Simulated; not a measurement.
# Se: response to strain

Se is deformed so: equal xx and yy strain of +1 %. What stress and forces result, by LAPW, PAW and all-electron datasets made for the crystal?

Method: DFT PBEsol, scalar-relativistic.

**1. Starting point**

The structure is trigonal, space group P3_121 (No. 152). Conventional cell: a = 4.366 Å, b = 4.366 Å, c = 4.954 Å, α = 90.00°, β = 90.00°, γ = 120.00°. Around Se (site symmetry 2) lie 2 Se at 2.37 Å.

Coordinates:

```cif
data_structure
_symmetry_space_group_name_H-M 'P 1'
_symmetry_Int_Tables_number 1
_cell_length_a 4.3662
_cell_length_b 4.3662
_cell_length_c 4.9536
_cell_angle_alpha 90.000
_cell_angle_beta 90.000
_cell_angle_gamma 120.000
_cell_volume 81.78
loop_
_atom_site_label
_atom_site_type_symbol
_atom_site_fract_x
_atom_site_fract_y
_atom_site_fract_z
_atom_site_occupancy
Se1 Se 0.22540 0.00000 0.33333 1
Se2 Se 0.00000 0.22540 0.66667 1
Se3 Se 0.77460 0.77460 0.00000 1
```

Atoms are numbered in the order of the input: Se1, Se2, Se3.

**2. The deformed structure**

Space group P3_121 before, P3_121 after.

**3. LAPW, all electrons**

input.yaml reads:

```yaml
crystal:
  lattice:
    - [4.4098619484, 0.0, 0.0]
    - [-2.2049309742, 3.8190524745, 0.0]
    - [0.0, 0.0, 4.9536]
  atoms:
    - { symbol: Se, position: [0.2254, 0.0, 0.3333333333] }
    - { symbol: Se, position: [0.0, 0.2254, 0.6666666667] }
    - { symbol: Se, position: [0.7746, 0.7746, 0.0] }
kpoints:
  mp_grid: { grid: [6, 6, 5] }
  band_path:
    path:
      - [0.0, 0.0, 0.0]
      - [0.5, 0.0, 0.0]
      - [0.3333333333, 0.3333333333, 0.0]
      - [0.0, 0.0, 0.0]
      - [0.0, 0.0, 0.5]
      - [0.5, 0.0, 0.5]
      - [0.3333333333, 0.3333333333, 0.5]
      - [0.0, 0.0, 0.5]
      - [0.5, 0.0, 0.5]
    npoints: 5
scf:
  occupations: { method: fermi_dirac, width: 0.03 }
hamiltonian:
  xc: pbesol
  pseudopotentials: { kind: all_electron, lapw: { basis_error: 0.001 } }
output:
  forces: true
  stress: true
  eigenvalues: true
```

Started as:

```
dft run input.yaml --threads 1 --pin off --max-ram 6144MiB --backend cpu --events-out ev --progress --plain --runs-dir out
```

The log of the run:

```text
LAPW: plane waves up to 9.182 Å⁻¹, error target 1.0e-3 eV per atom; small_component_spin mean_spin; Se in spheres of 1.193 Å, 24 of its electrons in bands, Dirac shells []
Engine: dft
Pseudopotentials: kind: all_electron
Pseudopotential: Se, LAPW, valence charge 24, Koelling and Harmon's equation, gaussian nucleus
Functional definition: PBEsol
  exchange = pbesol_x
  correlation = pbesol_c
Crystal: 3 atoms, lattice volume = 83.426 Å³
Basis set: ecut = 321.2493305479011 eV, 1119 PW (Γ), exchange–correlation at level 2
Bands: 44, of which v1, the nominal top of the filled ones, is band 36 counted from 1 (35 counted from 0)
Symmetry: 6 space group operations
Space group: P3121 (ITA 152), of the structure as read, at distance tolerance 4.4e-5 Å
k-points: 27 of 180 (time reversal used)
Non-local potential: Se, projectors of the file, none
Initial density: superposition of atomic densities (chi_scale 0.1, normalization cell)
Initial wavefunctions: plane waves of lowest kinetic energy (no species holds an atomic orbital)
Functional: x = pbesol(κ = 0.804, μ = 0.12345679012345678), c = pbesol(β = 0.046)
iter 1 solved again at ethr=3.25e-4 eV; its pass at ethr=1.00e-1 eV (dr2=2.34e-1 eV) is discarded
SCF iter   1: F=—  HF=-198242.453144 eV  |F-HF|=—  |Δ(HF+E_count)|=         —  Δρ=2.02e-2  dr2=2.33e-1  ethr=3.25e-4  ⟨swp⟩=2.8  Hψ=7357  notcnv=0
preconditioner: auto → Resta (q_TF=auto, 2.662 Å⁻¹)  ε∞=3.0  [insulator: Δε(μ)=1.345 eV  Ē_g=12.138 eV  σ=0.030 eV  W_gap=1.00  n_scr=22 (ndim 8)  ℏωp=17.2 eV  f_vac=0.194  D(μ)=0.00/eV (n_scr^D=0)  ε∞_Penn≈3.0]
SCF iter   2: F=—  HF=-198242.376720 eV  |F-HF|=—  |Δ(HF+E_count)|=   7.64e-2  Δρ=1.12e-2  dr2=7.59e-2  ethr=3.24e-4  ⟨swp⟩=2.0  Hψ=3588  notcnv=0
iter 3 solved again at ethr=3.23e-6 eV; its pass at ethr=1.05e-4 eV (dr2=2.33e-3 eV) is discarded
SCF iter   3: F=—  HF=-198242.357690 eV  |F-HF|=—  |Δ(HF+E_count)|=   1.90e-2  Δρ=1.79e-3  dr2=2.32e-3  ethr=3.23e-6  ⟨swp⟩=2.0  Hψ=5988  notcnv=0
SCF iter   4: F=—  HF=-198242.360460 eV  |F-HF|=—  |Δ(HF+E_count)|=         —  Δρ=5.40e-4  dr2=2.86e-4  ethr=3.22e-6  ⟨swp⟩=2.0  Hψ=3372  notcnv=0
the basis was enlarged: its passes take 419.8 KiB over the memory plan, 1 of 1 planned eigensolver slots
SCF iter   5: F=—  HF=-198242.360284 eV  |F-HF|=—  |Δ(HF+E_count)|=   1.76e-4  Δρ=1.83e-4  dr2=3.46e-5  ethr=3.98e-7  ⟨swp⟩=2.8  Hψ=3429  notcnv=0
SCF iter   6: F=—  HF=-198242.360310 eV  |F-HF|=—  |Δ(HF+E_count)|=   2.62e-5  Δρ=5.69e-5  dr2=3.84e-6  ethr=4.81e-8  ⟨swp⟩=3.0  Hψ=3532  notcnv=0
SCF iter   7: F=—  HF=-198242.360312 eV  |F-HF|=—  |Δ(HF+E_count)|=   1.61e-6  Δρ=2.77e-5  dr2=8.47e-7  ethr=5.34e-9  ⟨swp⟩=3.0  Hψ=3514  notcnv=0
SCF iter   8: F=-198242.360313 eV  HF=-198242.360313 eV  |F-HF|=7.75e-8  |Δ(HF+E_count)|=   1.35e-6  Δρ=7.26e-6  dr2=6.64e-8  ethr=1.18e-9  ⟨swp⟩=3.0  Hψ=3557  notcnv=0
SCF 1 converged in 8 iterations: F = -198242.360313 eV  dr2 = 6.64e-8
NSCF: frozen V_eff on 41 k-points
SCF converged after 8 iterations
Free energy (F): -198242.360313 eV
Harris-Foulkes:  -198242.360313 eV  (|F-HF|=7.75e-8)
Internal energy: -198242.360313 eV  (E = F + TS)
E sigma→0 (E₀):  -198242.360313 eV
Fermi energy:    7.555276 eV
--- Per-component energies (eV) ---
  E_band       = -4955.946807
  E_kinetic    = 202920.101870
  E_xc         = -7047.564490
  E_electrostatic = -394114.897693  (all electrons and nuclei)
  E_smearing   = -0.000000  (= −TS)
  E_closure    = 0.000000  (closes the sum)
  E_atoms      = -198230.900701  (free atoms, spherical and without spin; not in F)
  Σ components = -198242.360313   (vs F -198242.360313, Δ=0.00e0)
  Basis errors (estimates in eV, not in F): energy 5.1e-4 per atom: plane waves 4.7e-4 (2.8e-4 summed), levels above the bands 1.0e-119, relativity 7.5e-9, radial functions 3.9e-5, core shells 1.8e-9; eigenvalues (radial functions only) 5.6e-7; not estimated: angular momenta, meshes, grids; target (lapw.basis_error) 1.0e-3; muffin-tin radii Se 1.193 Å
--- Forces (eV/Å), atoms counted from 1 ---
  atom   1  Se     0.08939291     0.00000000     0.00000000
  atom   2  Se    -0.04469646     0.07741653     0.00000000
  atom   3  Se    -0.04469646    -0.07741653    -0.00000000
  max |Σ_I F_I| component: 2.78e-17 eV/Å
--- Stress (GPa, compression-positive) ---
       -1.100674       0.000000       0.000000
        0.000000      -1.100674      -0.000000
        0.000000      -0.000000       0.057162
  P = ⅓ Tr σ = -0.7147 GPa (-7.147 kbar)
--- Band table (eV; the first three rows and the last of 27) ---
  k-point 0: bands = ["-200.9698", "-200.9695", "-200.9695", "-140.7398", "-140.7398", "-140.7374", "-140.6862", "-140.6847", "-140.6847", "-140.4755", "-140.4755", "-140.4754", "-41.2204", "-41.2204", "-41.1844", "-41.1790", "-41.1790", "-41.1332", "-41.0224", "-41.0179", "-41.0179", "-40.9787", "-40.9787", "-40.9756", "-40.9530", "-40.9276", "-40.9276", "-8.7084", "-4.6651", "-4.6651", "3.1995", "3.1995", "3.2854", "5.0075", "5.0075", "6.6262", "8.8664", "8.8664", "9.1064", "12.9376", "13.4333", "13.4333", "15.3721", "15.5774"]
  k-point 1: bands = ["-200.9698", "-200.9696", "-200.9694", "-140.7403", "-140.7392", "-140.7376", "-140.6861", "-140.6851", "-140.6844", "-140.4755", "-140.4754", "-140.4754", "-41.2318", "-41.2066", "-41.1852", "-41.1827", "-41.1729", "-41.1377", "-41.0222", "-41.0196", "-41.0162", "-40.9798", "-40.9775", "-40.9757", "-40.9508", "-40.9324", "-40.9244", "-8.5207", "-5.9443", "-3.4527", "2.7548", "3.3860", "3.4709", "5.0446", "5.3673", "6.3337", "8.5396", "8.6137", "8.7614", "13.8276", "13.8387", "13.9251", "14.2704", "15.2662"]
  k-point 2: bands = ["-200.9697", "-200.9697", "-200.9694", "-140.7405", "-140.7385", "-140.7380", "-140.6859", "-140.6855", "-140.6842", "-140.4755", "-140.4754", "-140.4754", "-41.2381", "-41.1950", "-41.1883", "-41.1844", "-41.1627", "-41.1493", "-41.0218", "-41.0210", "-41.0151", "-40.9805", "-40.9766", "-40.9760", "-40.9453", "-40.9386", "-40.9229", "-7.9684", "-7.0863", "-2.6393", "2.3175", "3.5901", "3.6380", "5.2918", "5.7351", "5.8693", "8.1455", "8.2775", "8.3356", "13.3566", "13.9808", "14.5527", "15.3866", "15.4676"]
  k-point 26: bands = ["-200.9697", "-200.9697", "-200.9694", "-140.7405", "-140.7385", "-140.7380", "-140.6859", "-140.6855", "-140.6842", "-140.4755", "-140.4754", "-140.4754", "-41.2381", "-41.1947", "-41.1881", "-41.1844", "-41.1628", "-41.1493", "-41.0219", "-41.0210", "-41.0150", "-40.9809", "-40.9765", "-40.9758", "-40.9464", "-40.9393", "-40.9215", "-7.5216", "-6.7674", "-3.6787", "1.4642", "1.8775", "2.5045", "5.7268", "6.4333", "6.8643", "8.3783", "9.6862", "9.8297", "13.4945", "14.8434", "15.1866", "15.4060", "17.3429"]
```

Run time: 59 s. Hardware: 1 thread of Arm Neoverse V1, shared host; peak memory 0.36 GiB.

Result: pressure -0.71 GPa; gap 1.02 eV, indirect from L to H; largest force 0.089 eV/Å.

**4. PAW on the default files**

input.yaml reads:

```yaml
crystal:
  lattice:
    - [4.4098619484, 0.0, 0.0]
    - [-2.2049309742, 3.8190524745, 0.0]
    - [0.0, 0.0, 4.9536]
  atoms:
    - { symbol: Se, position: [0.2254, 0.0, 0.3333333333] }
    - { symbol: Se, position: [0.0, 0.2254, 0.6666666667] }
    - { symbol: Se, position: [0.7746, 0.7746, 0.0] }
kpoints:
  mp_grid: { grid: [6, 6, 5] }
scf:
  occupations: { method: fermi_dirac, width: 0.03 }
hamiltonian:
  xc: pbesol
  pseudopotentials: { kind: paw }
output:
  forces: true
  stress: true
  eigenvalues: true
  efg: { contact_densities: true }
```

Started as:

```
dft run input.yaml --threads 1 --pin off --max-ram 6144MiB --backend cpu --events-out ev --progress --plain --runs-dir out
```

The log of the run:

```text
[... 1 set-up line as earlier in the session ...]
Pseudopotentials: kind: paw
Pseudopotential: Se, paw, valence charge 16, recommended cutoff 420 eV (normal)
[... 3 set-up lines as earlier in the session ...]
Crystal: 3 atoms, lattice volume = 83.426 Å³
Basis set: ecut = 420 eV, 1631 PW (Γ), exchange–correlation on 60×60×72 points (8 copies of the dense FFT grid, shifted against one another)
Bands: 29, of which v1, the nominal top of the filled ones, is band 24 counted from 1 (23 counted from 0)
[... 2 set-up lines as earlier in the session ...]
k-points: 27 of 180 (time reversal used)
Non-local potential: Se, projectors of the file, l = 0: 2, l = 1: 2, l = 2: 3, l = 3: 1
PAW form: soft (Blöchl's): semilocal exchange-correlation on the pseudo side does not see the compensation charge
PAW frozen core: Se, regenerated for the run's functional, and the local potential with it (the file was generated under x = pbe(κ = 0.804, μ = 0.2195149727645171), c = pbe(β = 0.06672455060314922))
PAW one-centre angular grid: Se, 590 points (default); XC on 64 Gauss nodes
Initial density: superposition of atomic densities (neutral atoms: chi_scale 0, normalization atom), corrected by the library's trained network
Initial wavefunctions: pseudopotential atomic-orbital guess
[... 1 set-up line as earlier in the session ...]
SCF iter   1: F=—  HF=-16272.542440 eV  |F-HF|=—  |Δ(HF+E_count)|=         —  Δρ=2.13e-3  dr2=2.89e-3  ethr=1.77e-3  ⟨swp⟩=6.1  Hψ=3383  notcnv=0
preconditioner: auto → Resta (q_TF=auto, 2.488 Å⁻¹)  ε∞=3.8  [insulator: Δε(μ)=1.225 eV  Ē_g=10.309 eV  σ=0.030 eV  W_gap=1.00  n_scr=20 (ndim 8)  ℏωp=17.2 eV  f_vac=0.103  D(μ)=0.00/eV (n_scr^D=0)  ε∞_Penn≈3.8]
SCF iter   2: F=—  HF=-16272.542185 eV  |F-HF|=—  |Δ(HF+E_count)|=   2.55e-4  Δρ=1.26e-3  dr2=1.04e-3  ethr=6.03e-6  ⟨swp⟩=3.0  Hψ=1727  notcnv=0  defer=24
SCF iter   3: F=—  HF=-16272.542644 eV  |F-HF|=—  |Δ(HF+E_count)|=   4.59e-4  Δρ=2.30e-4  dr2=6.26e-5  ethr=2.18e-6  ⟨swp⟩=2.0  Hψ=1113  notcnv=0  defer=24
SCF iter   4: F=—  HF=-16272.542709 eV  |F-HF|=—  |Δ(HF+E_count)|=   6.48e-5  Δρ=7.53e-5  dr2=7.60e-6  ethr=1.30e-7  ⟨swp⟩=2.0  Hψ=949  notcnv=0  defer=24
SCF iter   5: F=—  HF=-16272.542719 eV  |F-HF|=—  |Δ(HF+E_count)|=   1.07e-5  Δρ=2.25e-5  dr2=4.07e-7  ethr=1.58e-8  ⟨swp⟩=2.0  Hψ=1407  notcnv=0  defer=24
SCF iter   6: F=—  HF=-16272.542720 eV  |F-HF|=—  |Δ(HF+E_count)|=   5.39e-7  Δρ=7.57e-6  dr2=3.84e-8  ethr=2.08e-10  ⟨swp⟩=8.3  Hψ=3851  notcnv=0
SCF iter   7: F=-16272.542720 eV  HF=-16272.542720 eV  |F-HF|=1.91e-9  |Δ(HF+E_count)|=   5.03e-8  Δρ=1.49e-6  dr2=1.84e-9  ethr=8.00e-11  ⟨swp⟩=4.3  Hψ=2919  notcnv=0
SCF 1 converged in 7 iterations: F = -16272.542720 eV  dr2 = 1.84e-9
SCF converged after 7 iterations
Free energy (F): -16272.542720 eV
Harris-Foulkes:  -16272.542720 eV  (|F-HF|=1.91e-9)
Internal energy: -16272.542720 eV  (E = F + TS)
E sigma→0 (E₀):  -16272.542720 eV
Fermi energy:    7.032901 eV
--- Per-component energies (eV) ---
  E_band       = -1244.197244
  E_kinetic    = 350.926811
  E_local      = -7810.651898  (includes V_loc(G=0)·N_el)
  E_nonlocal   = -1774.050324
  E_hartree    = 3815.730719
  E_xc         = -307.627668
  E_vxc        = -291.046234  (∫ρ·V_xc dr)
  E_paw        = -5605.576961  (= ΣΔE_a)
  E_vpaw       = 649.163874  (= ΣTr[D̂ρ^β])
  E_aug_tail   = -0.001820  (compensation charges beyond the density's cutoff)
  E_ewald      = -4944.316931
  E_core_change = 3.025351  (= ΣΔE_core)
  E_smearing   = -0.000000  (= −TS)
  E_closure    = -0.000000  (closes the sum)
  Σ components = -16272.542720   (vs F -16272.542720, Δ=0.00e0)
--- Forces (eV/Å), atoms counted from 1 ---
  atom   1  Se     0.09388317     0.00000000    -0.00000000
  atom   2  Se    -0.04694158     0.08130521     0.00000000
  atom   3  Se    -0.04694158    -0.08130521    -0.00000000
  max |Σ_I F_I| component: 9.71e-17 eV/Å
--- Stress (GPa, compression-positive) ---
       -1.100443       0.000000       0.000000
        0.000000      -1.100443      -0.000000
        0.000000      -0.000000       0.064303
  P = ⅓ Tr σ = -0.7122 GPa (-7.122 kbar)
--- PAW observables at the nuclei: V_zz in 10²¹ V/m², potentials from the cell's mean, atoms counted from 1 ---
  atom   1  Se V_zz =   -51.449507   η = 0.3241   by run symmetry: allowed
            electrostatic potential = -4707.192394 V   contact ρ = 262420.693269 e/Å³
  atom   2  Se V_zz =   -51.449507   η = 0.3241   by run symmetry: allowed
            electrostatic potential = -4707.192394 V   contact ρ = 262420.693271 e/Å³
  atom   3  Se V_zz =   -51.449507   η = 0.3241   by run symmetry: allowed
            electrostatic potential = -4707.192394 V   contact ρ = 262420.693271 e/Å³
--- Band table (eV; the first three rows and the last of 27) ---
  k-point 0: bands = ["-41.7685", "-41.7685", "-41.7326", "-41.7273", "-41.7273", "-41.6814", "-41.5536", "-41.5490", "-41.5490", "-41.5057", "-41.5057", "-41.5025", "-41.4756", "-41.4503", "-41.4503", "-9.2337", "-5.1885", "-5.1885", "2.6761", "2.6761", "2.7621", "4.4879", "4.4879", "6.1075", "8.3391", "8.3391", "8.5819", "12.4163", "12.9111"]
  k-point 1: bands = ["-41.7799", "-41.7547", "-41.7335", "-41.7310", "-41.7211", "-41.6858", "-41.5534", "-41.5507", "-41.5474", "-41.5068", "-41.5045", "-41.5026", "-41.4735", "-41.4553", "-41.4470", "-9.0460", "-6.4685", "-3.9749", "2.2298", "2.8629", "2.9485", "4.5250", "4.8477", "5.8147", "8.0128", "8.0872", "8.2373", "13.3062", "13.3169"]
  k-point 2: bands = ["-41.7863", "-41.7431", "-41.7365", "-41.7327", "-41.7107", "-41.6972", "-41.5529", "-41.5521", "-41.5463", "-41.5075", "-41.5036", "-41.5030", "-41.4682", "-41.4616", "-41.4454", "-8.4935", "-7.6111", "-3.1603", "1.7911", "3.0674", "3.1158", "4.7722", "5.2155", "5.3499", "7.6201", "7.7533", "7.8093", "12.8343", "13.4591"]
  k-point 26: bands = ["-41.7863", "-41.7429", "-41.7363", "-41.7327", "-41.7108", "-41.6972", "-41.5531", "-41.5521", "-41.5462", "-41.5078", "-41.5035", "-41.5027", "-41.4693", "-41.4622", "-41.4440", "-8.0472", "-7.2923", "-4.1990", "0.9388", "1.3556", "1.9832", "5.2053", "5.9137", "6.3452", "7.8501", "9.1609", "9.3041", "12.9721", "14.3210"]
```

Wall time 7.7 s (1 thread of Arm Neoverse V1, shared host); peak memory 0.33 GiB.

This run gives: pressure -0.71 GPa; gap on the k mesh 1.23 eV; largest force 0.094 eV/Å; Vzz Se1 -51.4 (η = 0.32) (10²¹ V/m²).

[end of part 1 of 2]
